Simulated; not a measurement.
# CrAgSe2 (R3m): from the listed cell to zero pressure, part 2 of 4

Where does the pressure of CrAgSe2 (R3m) vanish?

DFT r²SCAN, scalar-relativistic, plane waves, PAW. Earlier steps stand in the parts before.

### 3 Another level, run 2

The input, input.yaml:

```yaml
crystal:
  lattice:
    - [1.8780290883, 1.0842805997, 7.0255161728]
    - [-1.8780290883, 1.0842805997, 7.0255161728]
    - [0.0, -2.1685611994, 7.0255161728]
  atoms:
    - { symbol: Cr, position: [-0.0045570536, -0.0045570536, -0.0045570536], spin: 3.0 }
    - { symbol: Ag, position: [0.1459594718, 0.1459594718, 0.1459594718] }
    - { symbol: Se, position: [0.2669444688, 0.2669444688, 0.2669444688] }
    - { symbol: Se, position: [0.7286531129, 0.7286531129, 0.7286531129] }
basis:
  ecutwfc: 500
  ecutrho_ratio: 4
kpoints:
  mp_grid: { grid: [10, 10, 10] }
hamiltonian:
  xc: r2scan
scf:
  occupations: { method: gaussian, width: 0.05 }
output:
  forces: true
  stress: true
  eigenvalues: true
  populations: true
magnetization:
  spin_polarized: true
relax:
  f_tol: 0.02
  max_steps: 40
  cell: { stress_tol: 0.2, fix: [volume] }
```

Command:

```
$ dft run input.yaml --threads 8 --pin off --max-ram 22528MiB --backend cpu --events-out ev --progress --plain --runs-dir out
```

Standard output:

```text
Warning: RAYON_NUM_THREADS=8 ignored (pool sized by the plan → 8); use --threads N
basis.fft_grid_basis auto: the FFT boxes are laid along the combinations [[1, 0, -1], [0, 1, -1], [0, 0, 1]] of the cell's own vectors, 3.756, 3.756 and 7.353 Å long. The dense box has 30×30×54 points. Along the cell's own vectors, as sized, it would have 54×54×54, 3.24 times as many. Of the 6 symmetry operations that the crystal satisfies within crystal.symmetry.tolerance (time reversal apart; of a slab, those that keep its plane) the dense box along the cell's own vectors carries 6, and the one as laid loses 4 of those. basis.fft_grid_basis: typed keeps the cell's own vectors: state it where this run's energies or levels are differenced outside the engine with another run's, or held beside a run that keeps those vectors.
Engine: dft, x86_64-unknown-linux-gnu
Pseudopotentials: kind: paw
Pseudopotential: Cr, paw, valence charge 14, recommended cutoff 500 eV (meta_gga), Cr.paw
Pseudopotential: Ag, paw, valence charge 19, recommended cutoff 500 eV (meta_gga), Ag.paw
Pseudopotential: Se, paw, valence charge 16, recommended cutoff 500 eV (meta_gga), Se.paw
Functional definition: r2SCAN
  parameter k0 = 0.174
  parameter k1 = 0.065
  parameter a1 = 4.9479
  exchange = r2scan_x(k0 = k0, k1 = k1, a1 = a1)
  correlation = r2scan_c
Crystal: 4 atoms, lattice volume = 85.837 Å³
Basis set: ecut = 500 eV, 2197 PW (Γ), FFT grids on a1−a3, a2−a3, a3, exchange–correlation on 120×120×216 points (64 copies of the dense FFT grid, shifted against one another)
Bands: 41, of which v1, the nominal top of the filled ones, is band 33 counted from 1 (32 counted from 0)
Symmetry: 6 space group operations
Space group: R3m (ITA 160), of the structure as read, at distance tolerance 4.4e-5 Å
Magnetic group: BNS 160.65 (UNI 1295), of the structure as read, at distance tolerance 4.4e-5 Å
k-points: 116 of 1000 (time reversal used)
Non-local potential: Cr, projectors of the file, l = 0: 3, l = 1: 2, l = 2: 3, l = 3: 1
Non-local potential: Ag, projectors of the file, l = 0: 3, l = 1: 2, l = 2: 2, l = 3: 1
Non-local potential: Se, projectors of the file, l = 0: 2, l = 1: 2, l = 2: 3, l = 3: 1
PAW form: soft (Blöchl's): semilocal exchange-correlation on the pseudo side does not see the compensation charge
PAW frozen core: Cr, regenerated for the run's functional (the file was generated under x = pbe(κ = 0.804, μ = 0.2195149727645171), c = pbe(β = 0.06672455060314922))
PAW frozen core: Ag, regenerated for the run's functional (the file was generated under x = pbe(κ = 0.804, μ = 0.2195149727645171), c = pbe(β = 0.06672455060314922))
PAW frozen core: Se, regenerated for the run's functional (the file was generated under x = pbe(κ = 0.804, μ = 0.2195149727645171), c = pbe(β = 0.06672455060314922))
PAW one-centre angular grid: Cr, 590 points (default); XC on 160 Gauss nodes
PAW one-centre angular grid: Ag, 590 points (default); XC on 160 Gauss nodes
PAW one-centre angular grid: Se, 590 points (default); XC on 160 Gauss nodes
Initial density: superposition of atomic densities (chi_scale 0.1, normalization cell, long waves kept (reshape's long-wave potential 0.11 eV rms))
Starting moments: Σ|m| = 3 μB on 1 of 4 sites
Initial wavefunctions: pseudopotential atomic-orbital guess
Functional: x = r2scan, c = r2scan; τ floored in thin density (d = 2e-4 eV/Å³)
SCF iter   1: F=—  HF=-21945.321141 eV  |F-HF|=—  |Δ(HF+E_count)|=         —  Δρ=4.18e-2 (↑4.18e-2 ↓1.94e-2)  dr2=4.15e0  dr2_τ=2.26e-2  dr2_m=4.78e-1  M=3.001 μB ∫|m|=3.474 μB  β_m=1.00  ethr=3.10e-3  ⟨swp⟩=5.6  Hψ=32311  notcnv=0  defer=14
Mixer restart at iter 1: flushing history
preconditioner: auto → Resta (q_TF=auto, 2.605 Å⁻¹)  ε∞=6.8  [insulator: Δε(μ)=0.101 eV  Ē_g=8.935 eV  σ=0.050 eV  W_gap=0.84  n_scr=28 (ndim 8)  ℏωp=21.6 eV  f_vac=0.059  D(μ)=0.03/eV (n_scr^D=0)  ε∞_Penn≈6.8]
spin=Collinear: Resta preconditioning applied to the charge; magnetization (m = ρ↑ − ρ↓) channel mixes plain (no charge-response kernel on spin).
SCF iter   2: F=—  HF=-21945.136778 eV  |F-HF|=—  |Δ(HF+E_count)|=   1.84e-1  Δρ=1.33e-2 (↑1.33e-2 ↓1.23e-2)  dr2=1.27e0  dr2_τ=3.11e-3  dr2_m=7.68e-3  M=3.000 μB ∫|m|=3.498 μB  β_m=1.00  ethr=3.10e-3  ⟨swp⟩=2.0  Hψ=16153  notcnv=0  defer=665  κ⁻¹=1.0e0(r=1)
SCF iter   3: F=—  HF=-21945.097228 eV  |F-HF|=—  |Δ(HF+E_count)|=   3.96e-2  Δρ=8.78e-3 (↑8.60e-3 ↓8.78e-3)  dr2=3.60e-1  dr2_τ=1.74e-3  dr2_m=4.63e-4  M=3.000 μB ∫|m|=3.510 μB  β_m=1.00  ethr=1.96e-3  ⟨swp⟩=2.0  Hψ=10828  notcnv=0  defer=665  κ⁻¹=7.9e-2(r=2)
SCF iter   4: F=—  HF=-21945.175706 eV  |F-HF|=—  |Δ(HF+E_count)|=   7.85e-2  Δρ=5.95e-3 (↑4.22e-3 ↓5.95e-3)  dr2=7.78e-2  dr2_τ=5.83e-4  dr2_m=1.83e-3  M=3.000 μB ∫|m|=3.545 μB  β_m=1.00  ethr=5.54e-4  ⟨swp⟩=2.1  Hψ=13247  notcnv=0  defer=657  κ⁻¹=9.5e-3(r=3)
SCF iter   5: F=—  HF=-21945.226272 eV  |F-HF|=—  |Δ(HF+E_count)|=         —  Δρ=1.82e-3 (↑1.82e-3 ↓1.79e-3)  dr2=1.18e-2  dr2_τ=1.25e-4  dr2_m=9.04e-5  M=3.000 μB ∫|m|=3.599 μB  β_m=1.00  ethr=1.20e-4  ⟨swp⟩=2.0  Hψ=16579  notcnv=0  defer=655
Mixer restart at iter 5: flushing history
SCF iter   6: F=—  HF=-21945.226412 eV  |F-HF|=—  |Δ(HF+E_count)|=   1.40e-4  Δρ=1.47e-3 (↑1.47e-3 ↓1.40e-3)  dr2=8.45e-3  dr2_τ=6.30e-5  dr2_m=7.14e-6  M=3.000 μB ∫|m|=3.600 μB  β_m=1.00  ethr=1.82e-5  ⟨swp⟩=2.0  Hψ=10947  notcnv=0  defer=655  κ⁻¹=1.0e0(r=1)
SCF iter   7: F=—  HF=-21945.226403 eV  |F-HF|=—  |Δ(HF+E_count)|=   9.35e-6  Δρ=4.68e-4 (↑4.12e-4 ↓4.68e-4)  dr2=3.78e-4  dr2_τ=4.92e-6  dr2_m=8.38e-5  M=3.000 μB ∫|m|=3.598 μB  β_m=1.00  ethr=1.30e-5  ⟨swp⟩=2.0  Hψ=16494  notcnv=0  defer=656  κ⁻¹=2.6e-2(r=2)
SCF iter   8: F=—  HF=-21945.226534 eV  |F-HF|=—  |Δ(HF+E_count)|=   1.31e-4  Δρ=4.34e-4 (↑4.34e-4 ↓2.24e-4)  dr2=4.36e-4  dr2_τ=2.78e-6  dr2_m=1.90e-5  M=3.000 μB ∫|m|=3.599 μB  β_m=1.00  ethr=5.82e-7  ⟨swp⟩=2.0  Hψ=14953  notcnv=0  defer=655  κ⁻¹=8.6e-3(r=3)
SCF iter   9: F=—  HF=-21945.226770 eV  |F-HF|=—  |Δ(HF+E_count)|=   2.36e-4  Δρ=3.07e-4 (↑3.07e-4 ↓1.98e-4)  dr2=2.87e-4  dr2_τ=1.45e-6  dr2_m=5.67e-6  M=3.000 μB ∫|m|=3.600 μB  β_m=1.00  ethr=5.82e-7  ⟨swp⟩=1.2  Hψ=9590  notcnv=0  defer=655  κ⁻¹=7.9e-4(r=4)
SCF iter  10: F=—  HF=-21945.227042 eV  |F-HF|=—  |Δ(HF+E_count)|=   2.72e-4  Δρ=9.07e-5 (↑9.07e-5 ↓8.26e-5)  dr2=2.29e-5  dr2_τ=3.75e-7  dr2_m=3.19e-7  M=3.000 μB ∫|m|=3.604 μB  β_m=1.00  ethr=4.41e-7  ⟨swp⟩=2.0  Hψ=15196  notcnv=0  defer=655  κ⁻¹=4.4e-5(r=5)
SCF iter  11: F=—  HF=-21945.227038 eV  |F-HF|=—  |Δ(HF+E_count)|=   3.74e-6  Δρ=5.36e-5 (↑5.36e-5 ↓5.31e-5)  dr2=7.39e-6  dr2_τ=1.62e-7  dr2_m=1.60e-8  M=3.000 μB ∫|m|=3.604 μB  β_m=1.00  ethr=3.53e-8  ⟨swp⟩=2.3  Hψ=14201  notcnv=0  defer=655  κ⁻¹=2.7e-5(r=6)
SCF iter  12: F=—  HF=-21945.227053 eV  |F-HF|=—  |Δ(HF+E_count)|=   1.57e-5  Δρ=2.40e-5 (↑2.40e-5 ↓1.91e-5)  dr2=1.81e-6  dr2_τ=1.55e-8  dr2_m=1.64e-8  M=3.000 μB ∫|m|=3.603 μB  β_m=1.00  ethr=1.14e-8  ⟨swp⟩=2.0  Hψ=16820  notcnv=0  defer=655  κ⁻¹=2.1e-5(r=7)
SCF iter  13: F=—  HF=-21945.227055 eV  |F-HF|=—  |Δ(HF+E_count)|=   1.31e-6  Δρ=1.23e-5 (↑1.23e-5 ↓1.20e-5)  dr2=4.16e-7  dr2_τ=4.87e-9  dr2_m=2.43e-9  M=3.000 μB ∫|m|=3.603 μB  β_m=1.00  ethr=2.79e-9  ⟨swp⟩=2.0  Hψ=12381  notcnv=0  defer=655  κ⁻¹=5.8e-6(r=8)
SCF iter  14: F=—  HF=-21945.227055 eV  |F-HF|=—  |Δ(HF+E_count)|=   3.92e-7  Δρ=6.80e-6 (↑6.80e-6 ↓4.11e-6)  dr2=1.28e-7  dr2_τ=8.73e-10  dr2_m=4.76e-9  M=3.000 μB ∫|m|=3.603 μB  β_m=1.00  ethr=6.41e-10  ⟨swp⟩=2.0  Hψ=16820  notcnv=0  defer=655  κ⁻¹=9.8e-7(r=8)
SCF iter  15: F=—  HF=-21945.227055 eV  |F-HF|=—  |Δ(HF+E_count)|=   1.10e-8  Δρ=2.73e-6 (↑2.73e-6 ↓1.80e-6)  dr2=2.31e-8  dr2_τ=1.18e-10  dr2_m=5.33e-10  M=3.000 μB ∫|m|=3.603 μB  β_m=1.00  ethr=1.98e-10  ⟨swp⟩=2.0  Hψ=16820  notcnv=0  defer=655  κ⁻¹=4.7e-6(r=8)
SCF iter  16: F=-21945.227055 eV  HF=-21945.227055 eV  |F-HF|=7.42e-10  |Δ(HF+E_count)|=  9.09e-10  Δρ=1.41e-6 (↑1.32e-6 ↓1.41e-6)  dr2=6.92e-9  dr2_τ=3.86e-11  dr2_m=1.39e-10  M=3.000 μB ∫|m|=3.603 μB  ethr=3.55e-11  ⟨swp⟩=7.1  Hψ=36289  notcnv=0
SCF 1 converged in 16 iterations: F = -21945.227055 eV  dr2 = 6.92e-9
relax step   1: F+E_penalty+E_count = -21945.22705521 eV  Δ(F+E_penalty+E_count) = +0.000e0 eV  max|allowed force component| = 1.353e-1 eV/Å  Δτ_max = 0.0000 Å  P = -0.673 GPa  Ω = 85.837 Å³  fix = [volume]  reactions: volume -0.673 GPa  (16 SCF iters, dr2 threshold 1.00e-7 eV, accepted)
[... 19 lines left out ...]
relax step   2: F+E_penalty+E_count = -21945.22788940 eV  Δ(F+E_penalty+E_count) = -8.342e-4 eV  max|allowed force component| = 1.034e-1 eV/Å  Δτ_max = 0.0214 Å  P = -1.037 GPa  Ω = 85.837 Å³  energy of the carried Pulay correction = +1.518e-17 eV  fix = [volume]  reactions: volume -1.037 GPa  (11 SCF iters, dr2 threshold 4.00e-7 eV, accepted)
[... 15 lines left out ...]
relax step   3: F+E_penalty+E_count = -21945.22910819 eV  Δ(F+E_penalty+E_count) = -1.219e-3 eV  max|allowed force component| = 4.026e-3 eV/Å  Δτ_max = 0.0092 Å  P = -0.876 GPa  Ω = 85.837 Å³  energy of the carried Pulay correction = +7.589e-18 eV  fix = [volume]  reactions: volume -0.876 GPa  (10 SCF iters, dr2 threshold 4.00e-7 eV, accepted)
[... 13 lines left out ...]
relax step   4: F+E_penalty+E_count = -21945.22911210 eV  Δ(F+E_penalty+E_count) = -3.915e-6 eV  max|allowed force component| = 3.980e-3 eV/Å  Δτ_max = 0.0000 Å  P = -0.876 GPa  Ω = 85.837 Å³  fix = [volume]  reactions: volume -0.876 GPa  stress off target by 1.98e-3 GPa on what of the cell is left free  SCF on the basis re-selected at this cell (its energy is not comparable with the rows above)  (8 SCF iters)
basis re-selected at this cell: Δ(F+E_penalty+E_count) = -3.915e-6 eV, ΔP = -0.000 GPa vs the last step (what re-selecting the basis moved, of the pressure what is left beyond the Pulay correction that the steps carried, after the strain that the cell walked since its last selection, with what the two solves' SCF thresholds leave and, on support functions, any second-order correction that the steps lacked; it is no measure of the basis error at this ecutwfc). This SCF's stress stands 1.98e-3 GPa from its target on what of the cell is left free (relax.cell.stress_tol is 2.00e-1 GPa) and its largest allowed force component is 3.98e-3 eV/Å (relax.f_tol is 2.00e-2 eV/Å): within both
SCF converged after 8 iterations
Stability not checked: this state was not tested for a lower state beside it, because the mixer in use, unlike msr1, does not test its closes by its own steps (another_mixer; see scf.mixing.algorithm and scf.lower_state_search)
Magnetization: 3.0000 μB (34.0000 up, 31.0000 down)
Absolute magnetization: 3.5951 μB (∫|ρ↑−ρ↓|, with the PAW one-centre terms)
Spin contamination: 0.1128 ħ² per cell (⟨S²⟩ above its minimum at these occupations)
Per-site moments (μB) at R_I (Å): [(2.948121416773505, 1.0449714949550524), (-0.010828088087450666, 1.0485602465855675), (-0.11601234053944474, 1.0449714949550524), (-0.07596037783177596, 1.068357264066026)]
Free energy (F): -21945.229112 eV
Harris-Foulkes:  -21945.229112 eV  (|F-HF|=1.67e-10)
Internal energy: -21945.229112 eV  (E = F + TS)
E sigma→0 (E₀):  -21945.229112 eV
Fermi energy:    10.411377 eV
--- Per-component energies (eV) ---
  E_band       = -1377.191915
  E_kinetic    = 1107.500369
  E_local      = -9385.230199  (includes V_loc(G=0)·N_el)
  E_nonlocal   = -1023.810889
  E_hartree    = 4410.820861
  E_xc         = -510.528510
  E_vxc        = -670.917434  (∫ρ·V_xc dr)
  E_paw        = -8980.506828  (= ΣΔE_a)
  E_vpaw       = -267.887730  (= ΣTr[D̂ρ^β])
  E_aug_tail   = -0.000131  (compensation charges beyond the density's cutoff)
  E_vtau       = 41.512172  (kinetic-family band-sum trace: ∫τ·v_τ [+ j·A + Jᵃ·Aᵃ] dr)
  E_ewald      = -7559.162606
  E_core_change = -4.311179  (= ΣΔE_core)
  E_smearing   = -0.000000  (= −TS)
  E_closure    = -0.000000  (closes the sum)
  Σ components = -21945.229112   (vs F -21945.229112, Δ=0.00e0)
--- Forces (eV/Å), atoms counted from 1 ---
  atom   1  Cr    -0.00000000     0.00000000    -0.00398251
  atom   2  Ag    -0.00000000     0.00000000     0.00154049
  atom   3  Se    -0.00000000    -0.00000000     0.00052583
  atom   4  Se     0.00000000     0.00000000     0.00190606
  max |Σ_I F_I| component: 1.01e-5 eV/Å
--- Stress (GPa, compression-positive) ---
       -0.875469       0.000000      -0.000000
        0.000000      -0.875469      -0.000000
        0.000000      -0.000000      -0.878439
  P = ⅓ Tr σ = -0.8765 GPa (-8.765 kbar)
--- Band table (eV; the first three rows and the last of 232) ---
  k-point 0 ↑: bands = ["-83.5505", "-65.8198", "-46.2397", "-46.1813", "-46.1813", "-38.1122", "-38.1122", "-38.1090", "-38.1006", "-38.1006", "-37.9761", "-37.9678", "-37.9678", "-37.9380", "-37.9380", "-36.0018", "-35.9955", "-35.9955", "-4.2859", "-2.9657", "4.1875", "5.6345", "5.9797", "5.9797", "6.3551", "6.3551", "6.8873", "6.8873", "8.2733", "8.2733", "8.4195", "9.2895", "10.1281", "10.1281", "12.0812", "12.3282", "12.3282", "15.5529", "17.5821", "18.0580", "18.0580"]
[... 3 lines left out ...]
--- Relaxed structure (3 steps of the walk, 3 accepted, 1 SCFs on fresh bases) ---
  F+E_penalty+E_count = -21945.22911210 eV   max|allowed force component| = 3.980e-3 eV/Å   (the final SCF, on the basis selected at the relaxed cell)
  cell:  # Å, volume = 85.8368 Å³
    - [1.8743029955555293, 1.0821293390269064, 7.053477228780746]
    - [-1.8743029955555293, 1.0821293390269064, 7.053477228780746]
    - [8.930720539440585e-34, -2.1642586780538142, 7.053477228780746]
  atoms:
    - { symbol: Cr, position: [-0.004749154550384174, -0.004749154550384174, -0.004749154550384173] }
    - { symbol: Ag, position: [0.1462365141839677, 0.1462365141839677, 0.14623651418396766] }
    - { symbol: Se, position: [0.266364698326237, 0.266364698326237, 0.26636469832623694] }
    - { symbol: Se, position: [0.7291479419401795, 0.7291479419401795, 0.7291479419401793] }
--- Löwdin populations: 4 sites ---
  site symbol       q [e]    m [muB]
     0     Cr     13.2192     3.2481
     1     Ag     18.4698     0.0047
     2     Se     16.4773    -0.1883
     3     Se     16.6152    -0.1090
  spilling = 0.003362 (of n_electrons = 65.000000)
```

Wall time 93 s (8 threads of Intel Xeon 6975P-C (Granite Rapids), shared host); peak memory 1.3 GiB.

How the relaxation went:

| step | energy from step 1 (meV/atom) | largest force component (eV/Å) | pressure (GPa) | volume (Å³/atom) |
| --- | --- | --- | --- | --- |
| 1 | 0.0 | 0.135 | -0.67 | 21.459 |
| 2 | -0.2 | 0.103 | -1.04 | 21.459 |
| 3 | -0.5 | 0.004 | -0.88 | 21.459 |
| 4 | -0.5 | 0.004 | -0.88 | 21.459 |

Step 1 is the start. Step 4 repeats the geometry before it on a plane-wave basis chosen anew for the final cell, which leaves the energy as it was. The run keeps the 6 symmetry operations that it found, so it can't reach a distortion that breaks them.

In short: volume 21.459 Å³/atom, pressure -0.88 GPa, gap on the mesh 0.57 eV, moments in the atoms' spheres Cr 2.95; Se -0.12, -0.08 μB.

[end of part 2 of 4]
